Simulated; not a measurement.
# HfTa3N2: from a guess to a relaxed structure, part 2 of 3

The task: take a trial cell of HfTa3N2 to zero force and stress.

DFT PBE, scalar-relativistic, plane waves, PAW. The steps go on from the part before.

### Step 4. Coarse relaxation

Input file input.yaml:

```yaml
crystal:
  lattice:
    - [5.57092394, 0.0, 0.0]
    - [-2.78546197, 4.82456166, 0.0]
    - [0.0, 0.0, 3.22795301]
  atoms:
    - { symbol: Hf, position: [0.0, 0.0, 0.5] }
    - { symbol: Ta, position: [0.0, 0.5, 0.0] }
    - { symbol: Ta, position: [0.5, 0.5, 0.0] }
    - { symbol: Ta, position: [0.5, 0.0, 0.0] }
    - { symbol: "N", position: [0.66666667, 0.33333333, 0.5] }
    - { symbol: "N", position: [0.33333333, 0.66666667, 0.5] }
basis:
  ecutwfc: 420
kpoints:
  mp_grid: { grid: [6, 6, 6] }
hamiltonian:
  xc: pbe
scf:
  occupations: { method: gaussian, width: 0.1 }
  lower_state_search: "off"
output:
  forces: true
  stress: true
  eigenvalues: true
relax:
  adjacent_minimum: "off"
  f_tol: 0.04
  max_steps: 70
  cell: { stress_tol: 0.4 }
```

Launch:

```sh
dft run input.yaml --threads 1 --pin off --max-ram 2560MiB --backend cpu --events-out ev --progress --plain --runs-dir out
```

Standard output:

```text
Warning: RAYON_NUM_THREADS=1 ignored (pool sized by the plan → 1); use --threads N
Engine: dft, x86_64-unknown-linux-gnu
Pseudopotentials: kind: paw
Pseudopotential: Hf, paw, valence charge 26, recommended cutoff 420 eV (normal), Hf.paw
Pseudopotential: Ta, paw, valence charge 13, recommended cutoff 420 eV (normal), Ta.paw
Pseudopotential: N, paw, valence charge 5, recommended cutoff 420 eV (normal), N.paw
Functional definition: PBE
  parameter kappa = 0.804
  parameter beta = 0.06672455060314922
  exchange = pbe_x(kappa = kappa, mu = beta*pi^2/3)
  correlation = pbe_c(beta = beta)
Crystal: 6 atoms, lattice volume = 86.759 Å³
Basis set: ecut = 420 eV, 1703 PW (Γ), exchange–correlation on 80×80×48 points (8 copies of the dense FFT grid, shifted against one another)
Bands: 45, of which v1, the nominal top of the filled ones, is band 38 counted from 1 (37 counted from 0)
Symmetry: 24 space group operations
Space group: P6/mmm (ITA 191), of the structure as read, at distance tolerance 4.4e-5 Å
k-points: 28 of 216
Non-local potential: Hf, projectors of the file, l = 0: 3, l = 1: 2, l = 2: 2, l = 3: 3
Non-local potential: Ta, projectors of the file, l = 0: 3, l = 1: 2, l = 2: 2, l = 3: 1
Non-local potential: N, projectors of the file, l = 0: 2, l = 1: 2, l = 2: 1
PAW form: soft (Blöchl's): semilocal exchange-correlation on the pseudo side does not see the compensation charge
PAW one-centre angular grid: Hf, 590 points (default); XC on 64 Gauss nodes
PAW one-centre angular grid: Ta, 590 points (default); XC on 64 Gauss nodes
PAW one-centre angular grid: N, 110 points (default); XC on 64 Gauss nodes
Initial density: superposition of atomic densities (neutral atoms: chi_scale 0, normalization atom), corrected by the library's trained network
Initial wavefunctions: pseudopotential atomic-orbital guess
Functional: x = pbe(κ = 0.804, μ = 0.2195149727645171), c = pbe(β = 0.06672455060314922)
SCF iter   1: F=—  HF=-46287.317248 eV  |F-HF|=—  |Δ(HF+E_count)|=         —  Δρ=9.90e-3  dr2=1.76e-1  ethr=1.77e-3  ⟨swp⟩=4.5  Hψ=4780  notcnv=0
preconditioner: auto → Kerker (q_TF=auto, 2.663 Å⁻¹)  [metal: Δε(μ)=0.052 eV  Ē_g=9.384 eV  σ=0.100 eV  W_gap=0.28  n_scr=32 (ndim 8)  ℏωp=26.1 eV  f_vac=0.000  D(μ)=4.18/eV (n_scr^D=32)]
SCF iter   2: F=—  HF=-46287.293708 eV  |F-HF|=—  |Δ(HF+E_count)|=   2.35e-2  Δρ=4.16e-3  dr2=2.34e-2  ethr=2.35e-4  ⟨swp⟩=1.4  Hψ=1530  notcnv=0
SCF iter   3: F=—  HF=-46287.289956 eV  |F-HF|=—  |Δ(HF+E_count)|=   3.75e-3  Δρ=1.88e-3  dr2=4.78e-3  ethr=3.12e-5  ⟨swp⟩=2.1  Hψ=1716  notcnv=0
SCF iter   4: F=—  HF=-46287.288897 eV  |F-HF|=—  |Δ(HF+E_count)|=   1.06e-3  Δρ=8.78e-4  dr2=7.23e-4  ethr=6.37e-6  ⟨swp⟩=2.0  Hψ=2179  notcnv=0
SCF iter   5: F=—  HF=-46287.288782 eV  |F-HF|=—  |Δ(HF+E_count)|=   1.15e-4  Δρ=3.52e-4  dr2=9.98e-5  ethr=9.63e-7  ⟨swp⟩=2.0  Hψ=1764  notcnv=0
SCF iter   6: F=—  HF=-46287.288765 eV  |F-HF|=—  |Δ(HF+E_count)|=   1.70e-5  Δρ=1.14e-4  dr2=1.13e-5  ethr=1.33e-7  ⟨swp⟩=2.0  Hψ=2173  notcnv=0
SCF iter   7: F=—  HF=-46287.288764 eV  |F-HF|=—  |Δ(HF+E_count)|=   1.12e-6  Δρ=2.79e-5  dr2=1.32e-6  ethr=1.50e-8  ⟨swp⟩=2.0  Hψ=2184  notcnv=0
SCF iter   8: F=-46287.288764 eV  HF=-46287.288764 eV  |F-HF|=1.02e-8  |Δ(HF+E_count)|=   2.61e-7  Δρ=5.94e-6  dr2=5.20e-8  ethr=1.33e-10  ⟨swp⟩=8.4  Hψ=5894  notcnv=0
SCF 1 converged in 8 iterations: F = -46287.288764 eV  dr2 = 5.20e-8
relax step   1: F+E_penalty+E_count = -46287.28876389 eV  Δ(F+E_penalty+E_count) = +0.000e0 eV  max|allowed force component| = 1.850e-17 eV/Å  Δτ_max = 0.0000 Å  P = -4.433 GPa  Ω = 86.759 Å³  (8 SCF iters, dr2 threshold 1.00e-7 eV, accepted)
Crystal: 6 atoms, lattice volume = 85.512 Å³
Basis set: ecut = 420 eV, 1691 PW (Γ), exchange–correlation on 80×80×48 points (8 copies of the dense FFT grid, shifted against one another)
Initial density: handed on by an earlier stage of this run
Initial wavefunctions: those handed on with the density
iter 1 solved again at ethr=2.96e-4 eV; its pass at ethr=3.10e-3 eV (dr2=2.22e-1 eV) is discarded
SCF iter   1: F=—  HF=-46288.030713 eV  |F-HF|=—  |Δ(HF+E_count)|=         —  Δρ=1.24e-2  dr2=2.21e-1  ethr=2.96e-4  ⟨swp⟩=1.3  Hψ=7635  notcnv=0
preconditioner: auto → Kerker (q_TF=auto, 2.669 Å⁻¹)  [metal: Δε(μ)=0.024 eV  Ē_g=9.490 eV  σ=0.100 eV  W_gap=0.13  n_scr=32 (ndim 8)  ℏωp=26.3 eV  f_vac=0.000  D(μ)=3.40/eV (n_scr^D=32)]
SCF iter   2: F=—  HF=-46287.996447 eV  |F-HF|=—  |Δ(HF+E_count)|=   3.43e-2  Δρ=5.51e-3  dr2=3.58e-2  ethr=2.94e-4  ⟨swp⟩=2.0  Hψ=1618  notcnv=0
SCF iter   3: F=—  HF=-46287.990302 eV  |F-HF|=—  |Δ(HF+E_count)|=   6.14e-3  Δρ=2.32e-3  dr2=6.07e-3  ethr=4.78e-5  ⟨swp⟩=2.1  Hψ=1885  notcnv=0
SCF iter   4: F=—  HF=-46287.988208 eV  |F-HF|=—  |Δ(HF+E_count)|=   2.09e-3  Δρ=1.07e-3  dr2=1.21e-3  ethr=8.09e-6  ⟨swp⟩=2.0  Hψ=2272  notcnv=0
SCF iter   5: F=—  HF=-46287.987874 eV  |F-HF|=—  |Δ(HF+E_count)|=   3.34e-4  Δρ=4.10e-4  dr2=1.52e-4  ethr=1.62e-6  ⟨swp⟩=2.0  Hψ=2142  notcnv=0
SCF iter   6: F=—  HF=-46287.987840 eV  |F-HF|=—  |Δ(HF+E_count)|=   3.43e-5  Δρ=1.22e-4  dr2=7.79e-6  ethr=2.02e-7  ⟨swp⟩=2.0  Hψ=1966  notcnv=0
SCF iter   7: F=-46287.987841 eV  HF=-46287.987841 eV  |F-HF|=1.97e-7  |Δ(HF+E_count)|=   1.09e-6  Δρ=2.90e-5  dr2=5.39e-7  ethr=8.00e-10  ⟨swp⟩=7.7  Hψ=8134  notcnv=0
the search or the solves at the SCF's close seem to have found levels that the self-consistency loop had missed (the run counts 1). By its estimate they hold under 1e-12 electrons; where the run keeps them, the occupations were computed again with them
SCF 2 converged in 7 iterations: F = -46287.987841 eV  dr2 = 5.39e-7
relax step   2: F+E_penalty+E_count = -46287.98784090 eV  Δ(F+E_penalty+E_count) = -6.991e-1 eV  max|allowed force component| = 3.431e-17 eV/Å  Δτ_max = 0.0000 Å  P = -0.738 GPa  Ω = 85.512 Å³  energy of the carried Pulay correction = +1.599e-3 eV  (7 SCF iters, dr2 threshold 6.00e-7 eV, accepted)
Crystal: 6 atoms, lattice volume = 85.626 Å³
Basis set: ecut = 420 eV, 1677 PW (Γ), exchange–correlation on 80×80×48 points (8 copies of the dense FFT grid, shifted against one another)
iter 1 solved again at ethr=2.29e-4 eV; its pass at ethr=3.10e-3 eV (dr2=1.72e-1 eV) is discarded
SCF iter   1: F=—  HF=-46288.516302 eV  |F-HF|=—  |Δ(HF+E_count)|=         —  Δρ=1.26e-2  dr2=1.72e-1  ethr=2.29e-4  ⟨swp⟩=1.9  Hψ=8229  notcnv=0
preconditioner: auto → Kerker (q_TF=auto, 2.669 Å⁻¹)  [metal: Δε(μ)=0.023 eV  Ē_g=9.507 eV  σ=0.100 eV  W_gap=0.13  n_scr=32 (ndim 8)  ℏωp=26.3 eV  f_vac=0.000  D(μ)=4.96/eV (n_scr^D=44)]
SCF iter   2: F=—  HF=-46288.480204 eV  |F-HF|=—  |Δ(HF+E_count)|=   3.61e-2  Δρ=6.46e-3  dr2=4.43e-2  ethr=2.29e-4  ⟨swp⟩=2.2  Hψ=1875  notcnv=0
SCF iter   3: F=—  HF=-46288.467810 eV  |F-HF|=—  |Δ(HF+E_count)|=   1.24e-2  Δρ=1.91e-3  dr2=4.20e-3  ethr=5.90e-5  ⟨swp⟩=2.5  Hψ=2164  notcnv=0
SCF iter   4: F=—  HF=-46288.466700 eV  |F-HF|=—  |Δ(HF+E_count)|=   1.11e-3  Δρ=6.24e-4  dr2=3.40e-4  ethr=5.60e-6  ⟨swp⟩=2.0  Hψ=1924  notcnv=0
SCF iter   5: F=—  HF=-46288.466636 eV  |F-HF|=—  |Δ(HF+E_count)|=   6.33e-5  Δρ=2.78e-4  dr2=8.04e-5  ethr=4.53e-7  ⟨swp⟩=3.0  Hψ=2468  notcnv=0
SCF iter   6: F=—  HF=-46288.466588 eV  |F-HF|=—  |Δ(HF+E_count)|=   4.84e-5  Δρ=1.36e-4  dr2=9.88e-6  ethr=1.07e-7  ⟨swp⟩=3.0  Hψ=2379  notcnv=0
SCF iter   7: F=-46288.466587 eV  HF=-46288.466588 eV  |F-HF|=2.71e-7  |Δ(HF+E_count)|=   2.90e-7  Δρ=2.79e-5  dr2=5.47e-7  ethr=8.00e-10  ⟨swp⟩=8.4  Hψ=8869  notcnv=0
SCF 3 converged in 7 iterations: F = -46288.466587 eV  dr2 = 5.47e-7
relax step   3: F+E_penalty+E_count = -46288.46658733 eV  Δ(F+E_penalty+E_count) = -4.787e-1 eV  max|allowed force component| = 7.903e-18 eV/Å  Δτ_max = 0.0000 Å  P = -0.184 GPa  Ω = 85.626 Å³  energy of the carried Pulay correction = +1.028e-3 eV  (7 SCF iters, dr2 threshold 6.00e-7 eV, accepted)
[... 12 lines left out ...]
relax step   4: F+E_penalty+E_count = -46288.49500520 eV  Δ(F+E_penalty+E_count) = -2.842e-2 eV  max|allowed force component| = 7.638e-18 eV/Å  Δτ_max = 0.0000 Å  P = +0.864 GPa  Ω = 85.502 Å³  energy of the carried Pulay correction = +1.083e-3 eV  (7 SCF iters, dr2 threshold 6.00e-7 eV, accepted)
[... 9 lines left out ...]
relax step   5: F+E_penalty+E_count = -46288.49651184 eV  Δ(F+E_penalty+E_count) = -1.507e-3 eV  max|allowed force component| = 1.735e-18 eV/Å  Δτ_max = 0.0000 Å  P = -0.239 GPa  Ω = 85.850 Å³  energy of the carried Pulay correction = +5.560e-4 eV  (5 SCF iters, dr2 threshold 6.00e-7 eV, accepted)
[... 11 lines left out ...]
relax step   6: F+E_penalty+E_count = -46288.50993019 eV  Δ(F+E_penalty+E_count) = -1.342e-2 eV  max|allowed force component| = 1.735e-18 eV/Å  Δτ_max = 0.0000 Å  P = -0.057 GPa  Ω = 85.850 Å³  stress off target by 4.42e-1 GPa  SCF on the basis re-selected at this cell (its energy is not comparable with the rows above)  (6 SCF iters)
[... 9 lines left out ...]
relax step   7: F+E_penalty+E_count = -46288.51012415 eV  Δ(F+E_penalty+E_count) = -1.940e-4 eV  max|allowed force component| = 2.313e-18 eV/Å  Δτ_max = 0.0000 Å  P = +0.007 GPa  Ω = 85.848 Å³  energy of the carried Pulay correction = -1.417e-6 eV  (4 SCF iters, dr2 threshold 4.88e-7 eV, accepted)
iter 1 solved again at ethr=4.24e-8 eV; its pass at ethr=3.10e-3 eV (dr2=3.18e-5 eV) is discarded
SCF iter   1: F=—  HF=-46288.510011 eV  |F-HF|=—  |Δ(HF+E_count)|=         —  Δρ=1.79e-5  dr2=1.38e-7  ethr=4.24e-8  ⟨swp⟩=3.3  Hψ=8003  notcnv=0
preconditioner: auto → Kerker (q_TF=auto, 2.668 Å⁻¹)  [metal: Δε(μ)=0.061 eV  Ē_g=9.462 eV  σ=0.100 eV  W_gap=0.33  n_scr=32 (ndim 8)  ℏωp=26.3 eV  f_vac=0.000  D(μ)=5.80/eV (n_scr^D=68)]
SCF iter   2: F=—  HF=-46288.510068 eV  |F-HF|=—  |Δ(HF+E_count)|=   5.78e-5  Δρ=1.04e-5  dr2=6.02e-8  ethr=1.84e-10  ⟨swp⟩=2.0  Hψ=2294  notcnv=0
SCF iter   3: F=—  HF=-46288.510068 eV  |F-HF|=—  |Δ(HF+E_count)|=  4.15e-10  Δρ=4.71e-6  dr2=1.67e-8  ethr=8.03e-11  ⟨swp⟩=2.0  Hψ=1469  notcnv=0
SCF iter   4: F=-46288.510068 eV  HF=-46288.510068 eV  |F-HF|=4.87e-10  |Δ(HF+E_count)|=   4.48e-9  Δρ=1.09e-6  dr2=9.25e-10  ethr=5.12e-12  ⟨swp⟩=4.4  Hψ=5369  notcnv=0
SCF 8 converged in 4 iterations: F = -46288.510068 eV  dr2 = 9.25e-10
relax step   8: F+E_penalty+E_count = -46288.51006847 eV  Δ(F+E_penalty+E_count) = +5.568e-5 eV  max|allowed force component| = 3.469e-18 eV/Å  Δτ_max = 0.0000 Å  P = +0.007 GPa  Ω = 85.848 Å³  stress off target by 3.00e-2 GPa  SCF on the basis re-selected at this cell (its energy is not comparable with the rows above)  (4 SCF iters)
basis re-selected at this cell: Δ(F+E_penalty+E_count) = +5.568e-5 eV, ΔP = +0.000 GPa vs the last step (what re-selecting the basis moved, of the pressure what is left beyond the Pulay correction that the steps carried, after the strain that the cell walked since its last selection, with what the two solves' SCF thresholds leave and, on support functions, any second-order correction that the steps lacked; it is no measure of the basis error at this ecutwfc). This SCF's stress stands 3.00e-2 GPa from its target on what of the cell is left free (relax.cell.stress_tol is 4.00e-1 GPa) and its largest allowed force component is 3.47e-18 eV/Å (relax.f_tol is 4.00e-2 eV/Å): within both
SCF converged after 4 iterations
Free energy (F): -46288.510068 eV
Harris-Foulkes:  -46288.510068 eV  (|F-HF|=4.87e-10)
Internal energy: -46288.481049 eV  (E = F + TS)
E sigma→0 (E₀):  -46288.495559 eV
Entropy (-TS):   -0.029019 eV (-4.837 meV/atom)
Fermi energy:    19.270225 eV
--- Per-component energies (eV) ---
  E_band       = -210.523594
  E_kinetic    = 1787.969156
  E_local      = -7453.602699  (includes V_loc(G=0)·N_el)
  E_nonlocal   = -1109.302931
  E_hartree    = 3276.206185
  E_xc         = -1077.012076
  E_vxc        = -1033.183445  (∫ρ·V_xc dr)
  E_paw        = -32372.248570  (= ΣΔE_a)
  E_vpaw       = 1045.183043  (= ΣTr[D̂ρ^β])
  E_aug_tail   = 0.000547  (compensation charges beyond the density's cutoff)
  E_ewald      = -9340.490661
  E_smearing   = -0.029019  (= −TS)
  E_closure    = -0.000000  (closes the sum)
  Σ components = -46288.510068   (vs F -46288.510068, Δ=0.00e0)
--- Forces (eV/Å), atoms counted from 1 ---
  atom   1  Hf    -0.00000000    -0.00000000     0.00000000
  atom   2  Ta     0.00000000    -0.00000000     0.00000000
  atom   3  Ta     0.00000000    -0.00000000     0.00000000
  atom   4  Ta    -0.00000000     0.00000000     0.00000000
  atom   5  N      0.00000000    -0.00000000     0.00000000
  atom   6  N     -0.00000000     0.00000000    -0.00000000
  max |Σ_I F_I| component: 1.45e-19 eV/Å
--- Stress (GPa, compression-positive) ---
       -0.004014       0.000000      -0.000000
        0.000000      -0.004014      -0.000000
       -0.000000      -0.000000       0.030035
  P = ⅓ Tr σ = 0.0073 GPa (0.073 kbar)
--- Band table (eV; the first three rows and the last of 28) ---
  k-point 0: bands = ["-48.7613", "-48.7042", "-48.7042", "-42.4972", "-16.0990", "-15.4737", "-15.4737", "-15.0217", "-15.0217", "-14.9994", "-14.9565", "-14.8912", "-14.8912", "-11.2030", "-11.2030", "-10.6019", "2.1879", "4.4615", "7.5299", "7.5299", "7.5432", "7.5460", "7.5757", "7.5757", "7.6093", "11.4698", "11.4698", "13.1313", "13.6218", "15.1402", "15.1402", "15.6490", "16.5631", "16.7389", "16.7389", "18.6712", "18.6712", "18.8177", "20.7698", "20.7698", "20.9450", "20.9450", "23.1080", "23.1080", "23.2454"]
  k-point 1: bands = ["-48.7479", "-48.6913", "-48.6913", "-42.4793", "-16.0487", "-15.4423", "-15.4423", "-15.2427", "-15.1073", "-15.1073", "-14.9987", "-14.9987", "-14.9368", "-11.1772", "-11.1772", "-10.8761", "2.6858", "4.0812", "7.5434", "7.5458", "7.5458", "7.5467", "7.5692", "7.5692", "7.5797", "12.2051", "12.2051", "13.8069", "13.8173", "13.9080", "14.2738", "14.2738", "17.2338", "17.2338", "17.8185", "19.1514", "19.1514", "19.8324", "19.8324", "20.0098", "20.3409", "20.3409", "22.1614", "23.3850", "23.3850"]
  k-point 2: bands = ["-48.7211", "-48.6654", "-48.6654", "-42.4433", "-15.9461", "-15.7024", "-15.5200", "-15.5200", "-15.3787", "-15.3787", "-14.9522", "-14.9522", "-14.8973", "-11.3946", "-11.1252", "-11.1252", "3.3739", "3.8615", "7.5308", "7.5437", "7.5482", "7.5564", "7.5564", "7.5795", "7.5795", "11.3550", "12.9784", "12.9784", "13.9052", "13.9052", "14.2009", "15.4534", "17.8007", "17.8007", "18.5089", "18.5089", "18.8711", "18.8711", "19.7440", "20.2806", "20.2806", "20.4734", "22.4805", "23.4039", "23.4039"]
  k-point 27: bands = ["-48.6801", "-48.6801", "-48.6524", "-42.4252", "-15.8225", "-15.8225", "-15.7176", "-15.5295", "-15.5295", "-15.1849", "-15.1037", "-15.0086", "-15.0086", "-11.6299", "-11.0938", "-11.0938", "3.7838", "3.7838", "7.5115", "7.5451", "7.5468", "7.5525", "7.5525", "7.5983", "7.5983", "11.9221", "11.9221", "13.1631", "13.4186", "13.7295", "13.7295", "16.3662", "16.3662", "18.4144", "18.4144", "18.4533", "18.5259", "19.1213", "20.6236", "20.6236", "22.0453", "22.0453", "22.7431", "23.4498", "23.4498"]
--- Relaxed structure (6 steps of the walk, 6 accepted, 2 SCFs on fresh bases) ---
  F+E_penalty+E_count = -46288.51006847 eV   max|allowed force component| = 3.469e-18 eV/Å   (the final SCF, on the basis selected at the relaxed cell)
  cell:  # Å, volume = 85.8479 Å³
    - [5.885562457422074, -2.5801400470110774e-33, 3.736406330309583e-34]
    - [-2.942781228711037, 5.097046603687484, 1.4325425162653436e-35]
    - [2.164980923028856e-34, 1.3457989521530726e-34, 2.8616929086104284]
  atoms:
    - { symbol: Hf, position: [6.762205044704487e-35, 2.7929630319022643e-35, 0.5] }
    - { symbol: Ta, position: [-1.2511402360923375e-70, 0.5, -6.01372059770744e-51] }
    - { symbol: Ta, position: [0.5, 0.5, 0.0] }
    - { symbol: Ta, position: [0.5, -7.769011312065596e-35, 0.0] }
    - { symbol: N, position: [0.6666666666666667, 0.33333333333333337, 0.5] }
    - { symbol: N, position: [0.33333333333333337, 0.6666666666666667, 0.5] }
```

It took 93 s on 1 thread of AMD EPYC (Zen 3), shared host; peak memory 0.46 GiB.

Relaxation path:

| step | E - E(step 1) (eV/cell) | largest force component (eV/Å) | pressure (GPa) | volume (Å³) |
| --- | --- | --- | --- | --- |
| 1 | 0.0000 | 0.0000 | -4.43 | 86.76 |
| 2 | -0.6991 | 0.0000 | -0.74 | 85.51 |
| 3 | -1.1778 | 0.0000 | -0.18 | 85.63 |
| 4 | -1.2062 | 0.0000 | 0.86 | 85.50 |
| 5 | -1.2077 | 0.0000 | -0.24 | 85.85 |
| 6 | -1.2212 | 0.0000 | -0.06 | 85.85 |
| 7 | -1.2214 | 0.0000 | 0.01 | 85.85 |
| 8 | -1.2213 | 0.0000 | 0.01 | 85.85 |

Step 1 is the start. Steps 6, 8 each repeat the geometry before them on a plane-wave basis chosen anew, so the energy can jump there without any move.

|  | before | after | change |
| --- | --- | --- | --- |
| a (Å) | 5.571 | 5.886 | +5.6 % |
| b (Å) | 5.571 | 5.886 | +5.6 % |
| c (Å) | 3.228 | 2.862 | -11.3 % |
| volume (Å³/atom) | 14.46 | 14.31 | -1.0 % |
| shortest distance (Å) | 2.278 | 2.221 | -2.5 % |
| space group (0.01 Å) | P6/mmm | P6/mmm | same |

Forces and stress were held to the start's 24 operations: a distortion of lower symmetry was not tested.

### Step 5. Spin check on a coarse mesh

Input file input.yaml:

```yaml
crystal:
  lattice:
    - [5.8855624574, 0.0, 0.0]
    - [-2.9427812287, 5.0970466037, 0.0]
    - [0.0, 0.0, 2.8616929086]
  atoms:
    - { symbol: Hf, position: [0.0, 0.0, 0.5] }
    - { symbol: Ta, position: [0.0, 0.5, 0.0], spin: 1.0 }
    - { symbol: Ta, position: [0.5, 0.5, 0.0], spin: 1.0 }
    - { symbol: Ta, position: [0.5, 0.0, 0.0], spin: 1.0 }
    - { symbol: "N", position: [0.6666666667, 0.3333333333, 0.5] }
    - { symbol: "N", position: [0.3333333333, 0.6666666667, 0.5] }
basis:
  ecutwfc: 420
kpoints:
  mp_grid: { grid: [3, 3, 6] }
hamiltonian:
  xc: pbe
scf:
  occupations: { method: gaussian, width: 0.1 }
  lower_state_search: "off"
output:
  forces: true
  stress: true
  eigenvalues: true
  populations: true
magnetization:
  spin_polarized: true
```

Launch:

```sh
dft run input.yaml --threads 1 --pin off --max-ram 2560MiB --backend cpu --events-out ev --progress --plain --runs-dir out
```

Standard output, cut to the lines that bear on the results:

```text
[...]
SCF converged after 17 iterations
Magnetization: 0.0000 μB (37.5000 up, 37.5000 down)
Absolute magnetization: 0.0000 μB (∫|ρ↑−ρ↓|, with the PAW one-centre terms)
Spin contamination: 0.0000 ħ² per cell (⟨S²⟩ above its minimum at these occupations)
[...]
        0.000000       0.090777      -0.000000
        0.000000      -0.000000       1.175901
  P = ⅓ Tr σ = 0.4525 GPa (4.525 kbar)
--- Band table (eV; the first three rows and the last of 24) ---
[...]
--- Löwdin populations: 6 sites ---
  site symbol       q [e]    m [muB]
     0     Hf     25.8283     0.0000
     1     Ta     12.5113    -0.0000
     2     Ta     12.5113    -0.0000
     3     Ta     12.5113    -0.0000
     4      N      5.6600    -0.0000
     5      N      5.6600    -0.0000
  spilling = 0.004235 (of n_electrons = 75.000000)
```

Wall time 16 s (1 thread of AMD EPYC (Zen 3), shared host); peak memory 0.45 GiB.

Per atom:

```csv
atom,Löwdin electrons
Hf1,25.83
Ta2,12.51
Ta3,12.51
Ta4,12.51
N5,5.66
N6,5.66
```

The Löwdin counts miss 0.32 of the 75 electrons, which the atomic orbitals do not span, so they are no charges.

The same cell is solved with trial moments on Ta. The largest site moment that stays is 0.00 μB and the cell's total 0.00 μB. The workflow keeps spin only above 0.25 μB on a site, so the next run goes without spin.

[end of part 2 of 3]
